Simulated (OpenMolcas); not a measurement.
**H2 (hydrogen): a chain of runs**

Aim: the energy (HF/cc-pVTZ), then the vertical excitations (CASSCF(2,5)/cc-pVTZ), then the excited states (CASPT2(2,5)/cc-pVTZ) of H2 (hydrogen). 

The calculation is run with OpenMolcas 26.06.

**What is known from experiment.**

H₂ is two protons held by a single σ bond made of one electron pair, and its light nuclei make zero-point motion and isotopic mass matter in almost every measured energy. Coulomb explosion imaging of a supersonic jet gives an equilibrium distance of 1.34 a.u., from a Morse fit to the measured potential [9]. This is unusually short against the accepted value of about 1.4 a.u. and is a poor test of a calculated bond length.

The strength of the bond has been measured very precisely in D₂. Laser spectroscopy of a supersonic beam gives an adiabatic ionization energy of 124745.39374 ± 0.00003 cm⁻¹ between rovibrational ground levels, and a thermochemical cycle then gives D₀ = 36748.36228 ± 0.00003 cm⁻¹ for the centroid of the N = 0 level [5]. The static well depth of D₂ is greater than D₀ by the zero-point energy, roughly 0.19 eV. The static adiabatic ionization energy lies above the measured one by roughly 0.09 eV, because the ion is more weakly bound and has less zero-point energy.

Rotation of H₂ appears in the Raman spectrum of para-enriched gas at about 3 bar and room temperature, with lines at 355 (J = 0→2), 586 (1→3), 812 (2→4) and 1032 cm⁻¹ (3→5) [6]. High in the ground-state well, the v = 11 levels of H₂ with J = 1, 3, 4 and 5 lie at 32937.7554 ± 0.0016, 33186.4791 ± 0.0016, 33380.1025 ± 0.0033 and 33615.5371 ± 0.0018 cm⁻¹ above v = 0, J = 0; they were extracted from two-photon EF–X transitions using known EF level energies [7]. They test the anharmonic part of the potential, not a harmonic frequency.

Electronic excitation weakens the bond. In VUV absorption of D₂, the B state has its v = 0 and v = 1 levels (J = 0) at 90633.47 and 91575.79 cm⁻¹ above the ground level, each ± 0.03 cm⁻¹ [4], a much smaller vibrational spacing than in the ground state. The C ¹Πᵤ⁻ level with v = 0, J = 1 lies at 99424.672 ± 0.006 cm⁻¹, an earlier laser value quoted in [4]. The Q(1) line of the D–X (0,0) band of D₂ is at 113162.66 ± 0.06 cm⁻¹ [8].

Electron energy loss shows broader envelopes. Fits averaged over beam energies of 14–25 keV put the main excitation peak at 12.67 ± 0.02 eV in H₂ and 12.80 ± 0.04 eV in D₂, for gas at about 30 K [2]. A fit with three excitation peaks at 18.6 keV, on gas with 96 % D₂, gives 11.793 ± 0.020, 12.730 ± 0.005 and 14.875 ± 0.011 eV [3]. The two D₂ values near 12.8 eV are not the same quantity: the first is the only excitation peak in its fit, the second is one of three.

The closed shell interacts only weakly with rare gases. At room temperature, the second virial coefficient of the deuteron shielding of dilute D₂, after subtraction of an estimated bulk susceptibility term, is −0.55 ± 0.20 in He, 0.27 ± 0.09 in Ne and −3.78 ± 0.62 ppm mL/mol in Ar [1]. The Ne value is a small difference of two large terms and is opposite in sign to the calculated −0.38 ppm mL/mol, so its sign is not secure.

Sources

[1] "Weak intermolecular interactions in gas-phase NMR" (2011, arXiv:1107.5261)
[2] "Electron scattering on hydrogen and deuterium molecules at 14-25 keV by the "Troitsk nu-mass" experiment" (2016, arXiv:1603.04243)
[3] "Precision measurement of the electron energy-loss function in tritium and deuterium gas for the KATRIN experiment" (2021, arXiv:2105.06930)
[4] "VUV Fourier-transform absorption study of the Lyman and Werner bands in D2" (2012, arXiv:1204.3024)
[5] "Improved Ionization and Dissociation Energies of the Deuterium Molecule" (2022, arXiv:2202.00532)
[6] "Reconversion of Parahydrogen Gas in Surfactant-Coated Glass NMR Tubes" (2023, doi:10.3390/molecules28052329)
[7] "Precision measurements and test of molecular theory in highly excited vibrational states of H2 (v = 11)" (2016, doi:10.1007/s00340-016-6570-1)
[8] "VUV Spectroscopic Study of the D^1\Pi State of Molecular Deuterium" (2013, arXiv:1301.0415)
[9] "Determination of the He-He, Ne-Ne, Ar-Ar, and H$_{2}$ interaction potential by wave function imaging" (2018, arXiv:1802.02787)

This is context; the session makes no direct comparison.

## 1. The molecule

H2 has 2 atoms, charge 0, and is taken as a singlet. SMILES: `[H][H]`. The coordinates come from a PBE0-D4/def2-TZVP relaxation.

Bond lengths: H1–H2 0.746 Å.

## 2. The energy at HF/cc-pVTZ (RICD fitting) (run 1)

step1.inp reads:

```
&GATEWAY
COORD
2
angstrom
H        0.319300      -0.099200       0.165500
H       -0.319300       0.099200      -0.165500
BASIS
cc-pVTZ
GROUP
NoSym
RICD
&SEWARD
&SCF
PRORBITALS
0
```

The run is started by

```bash
$ export MOLCAS_MEM=1860
$ pymolcas step1.inp > step1.log
```

Output:

```text
--- Start Module: gateway ---
[...]
--- Stop Module: gateway /rc=_RC_ALL_IS_WELL_ ---
--- Start Module: seward ---
[...]
      Basis functions           28
--- Stop Module: seward /rc=_RC_ALL_IS_WELL_ ---
--- Start Module: scf ---
[...]
       Convergence after   7 Iterations
[...]
::    Total SCF energy                                 -1.1328938117
[...]
      Total spin, S                                     0.0000000000
[...]
      Total electronic charge=    2.000000
      Total            charge=   -0.000000
[...]
      Dipole Moment (debye):
      Origin of the operator (angstrom)=   -0.0000    0.0000   -0.0000
                   X= -4.9577E-12               Y=  1.5394E-12               Z= -2.5682E-12           Total=  5.7917E-12
      Quadrupole Moment (debye*angstrom):
[...]
--- Stop Module: scf /rc=_RC_ALL_IS_WELL_ ---
[...]
```

Run time: 1.5 s. Hardware: 1 thread of Arm Neoverse V1, shared host; peak memory 0.083 GiB.

## 3. The excited states at CASSCF(2,5)/cc-pVTZ (RICD fitting, 3 states averaged) (run 2)

step2.inp reads:

```
>>> EXPORT MOLCAS_PRINT=2
&GATEWAY
Coord
2
angstrom
H        0.319300      -0.099200       0.165500
H       -0.319300       0.099200      -0.165500
Basis = cc-pVTZ
Group = NoSym
RICD
&SEWARD
&RASSCF
FileOrb = $CurrDir/step1.ScfOrb
Spin = 1
Nactel = 2 0 0
Inactive = 0
Ras2 = 5
CIRoot = 3 3 1
OrbListing = Nothing
OrbAppear = Compact
```

The run is started by

```bash
$ export MOLCAS_MEM=1860
$ pymolcas step2.inp > step2.log
```

Output:

```text
--- Start Module: gateway ---
[...]
--- Stop Module: gateway /rc=_RC_ALL_IS_WELL_ ---
--- Start Module: seward ---
[...]
      Basis functions           28
--- Stop Module: seward /rc=_RC_ALL_IS_WELL_ ---
--- Start Module: rasscf ---
[...]
      Number of active orbitals                  5
[...]
      Spin quantum number                      0.0
[...]
      Active orbitals                            5
[...]
      Number of CSFs                            15
[...]
      Number of root(s) required                 3
[...]
      Convergence after  9 iterations
[...]
      printout of CI-coefficients larger than  0.05 for root  1
      energy=      -1.155032
      conf/sym  11111     Coeff  Weight
             1  20000  -0.97151 0.94383
             4  u0d00  -0.20806 0.04329
             8  0u0d0   0.06588 0.00434
            12  00020   0.06606 0.00436
[...]
      Natural orbitals and occupation numbers for root  1
      sym 1:   1.971774   0.000105   0.003119   0.021201   0.003800
      Natural orbitals and occupation numbers for root  2
      sym 1:   0.999908   0.999908   0.000092   0.000092   0.000000
      Natural orbitals and occupation numbers for root  3
      sym 1:   1.258446   0.002698   0.727077   0.010904   0.000875
      ************************************************************************************************************************
      *                                                    Final results                                                     *
[...]
::    RASSCF root number  1 Total energy:     -1.15503181
::    RASSCF root number  2 Total energy:     -0.66332545
::    RASSCF root number  3 Total energy:     -0.52677096
[...]
      Total electronic charge=    2.000000
      Total            charge=   -0.000000
[...]
      Dipole Moment (debye):
      Origin of the operator (angstrom)=   -0.0000    0.0000   -0.0000
                   X=  1.1664E-11               Y= -3.6220E-12               Z=  6.0470E-12           Total=  1.3629E-11
      Quadrupole Moment (debye*angstrom):
[...]
--- Stop Module: rasscf /rc=_RC_ALL_IS_WELL_ ---
[...]
```

Wall time 2.2 s (1 thread of Arm Neoverse V1, shared host); peak memory 0.083 GiB.

The roots found:

```
excited state  energy (eV)
            1       13.380
            2       17.096
```

## 4. The vertical excitations at CASPT2(2,5)/cc-pVTZ (RICD fitting, ipea shift 0.25 Eh, pt2 variant MS, 3 states averaged) (run 3)

step3.inp reads:

```
&gateway
coord
2
angstrom
H        0.319300      -0.099200       0.165500
H       -0.319300       0.099200      -0.165500
basis = cc-pVTZ
group = NoSym
ricd
&seward
&rasscf
fileorb = $CurrDir/step2.RasOrb
spin = 1
nactel = 2 0 0
inactive = 0
ras2 = 5
ciroot = 3 3 1
orblisting = Nothing
orbappear = Compact
&caspt2
multistate = all
imaginary = 0.2
&rassi
nrofjobiphs = 1 all
iphnames
JOBMIX
ejob
```

The run is started by

```bash
$ export MOLCAS_MEM=1860
$ pymolcas step3.inp > step3.log
```

Output:

```text
--- Start Module: gateway ---
[...]
--- Stop Module: gateway /rc=_RC_ALL_IS_WELL_ ---
[...]
      Basis functions           28
[...]
      Number of active orbitals                  5
[...]
      Spin quantum number                      0.0
[...]
      Active orbitals                            5
[...]
      Number of CSFs                            15
[...]
      Number of root(s) required                 3
[...]
      Convergence after  4 iterations
[...]
      printout of CI-coefficients larger than  0.05 for root  1
      energy=      -1.155032
      conf/sym  11111     Coeff  Weight
             1  20000  -0.97151 0.94383
             4  u0d00  -0.20806 0.04329
             8  0u0d0   0.06588 0.00434
            12  00020   0.06606 0.00436
[...]
      Natural orbitals and occupation numbers for root  1
      sym 1:   1.971775   0.000105   0.003119   0.021201   0.003800
      Natural orbitals and occupation numbers for root  2
      sym 1:   0.999908   0.999908   0.000092   0.000092   0.000000
      Natural orbitals and occupation numbers for root  3
      sym 1:   1.258446   0.002698   0.727077   0.010904   0.000875
      ************************************************************************************************************************
      *                                                    Final results                                                     *
[...]
::    RASSCF root number  1 Total energy:     -1.15503166
::    RASSCF root number  2 Total energy:     -0.66332538
[...]
      Total electronic charge=    2.000000
      Total            charge=   -0.000000
[...]
      Dipole Moment (debye):
      Origin of the operator (angstrom)=   -0.0000    0.0000   -0.0000
                   X=  5.7463E-12               Y= -1.7871E-12               Z=  2.9740E-12           Total=  6.7126E-12
      Quadrupole Moment (debye*angstrom):
[...]
--- Start Module: caspt2 ---
[...]
::    MS-CASPT2 Root  3     Total energy:     -0.53226752
[...]
--- Stop Module: caspt2 /rc=_RC_ALL_IS_WELL_ ---
--- Start Module: rassi ---
[...]
::    RASSI State    1     Total energy:      -1.16947926720218
::    RASSI State    2     Total energy:      -0.67690798860302
::    RASSI State    3     Total energy:      -0.53226751992400
[...]
  SPIN-FREE ENERGIES:
  (Shifted by EMIN (a.u.) =         -1.1694792672)
 SF State       Relative EMIN(au)   Rel lowest level(eV)    D:o, cm**(-1)
     1             0.0000000000        0.0000000000              0.0000
     2             0.4925712786       13.4035473156         108106.8998
     3             0.6372117473       17.3394149757         139851.8133
[...]
--- Stop Module: rassi /rc=_RC_ALL_IS_WELL_ ---
[...]
```

Run time: 2.4 s. Hardware: 1 thread of Arm Neoverse V1, shared host; peak memory 0.083 GiB.

The roots found:

```
excited state  energy (eV)  strength
            1       13.404    0.4486
            2       17.339    0.0000
```

## 5. Results

| quantity | value |
| --- | --- |
| run 1, HF/cc-pVTZ: total energy | -1.13289 Eh |
| run 1, HF/cc-pVTZ: dipole moment | 0.00 D |
| run 1, HF/cc-pVTZ: HOMO energy | -16.13 eV |
| run 1, HF/cc-pVTZ: LUMO energy | 4.53 eV |
| run 1, HF/cc-pVTZ: HOMO–LUMO gap | 20.66 eV |
| run 2, CASSCF(2,5)/cc-pVTZ: energy of the lowest of 3 roots | -1.15503 Eh |
| run 2, CASSCF(2,5)/cc-pVTZ: dipole moment (CASSCF density) | 0.00 D |
| run 2, CASSCF(2,5)/cc-pVTZ: lowest excitation energy within this active space | 13.38 eV |
| run 3, CASPT2(2,5)/cc-pVTZ: energy of the lowest of 3 roots | -1.16948 Eh |
| run 3, CASPT2(2,5)/cc-pVTZ: dipole moment (CASSCF density) | 0.00 D |
| run 3, CASPT2(2,5)/cc-pVTZ: lowest excitation energy within this active space | 13.40 eV |

In words: The basis has no diffuse functions, so Rydberg states are missing or pushed up, and the true lowest state may lie lower. The brightest of the 2 transitions from the ground state lies at 13.40 eV (93 nm, f = 0.449).
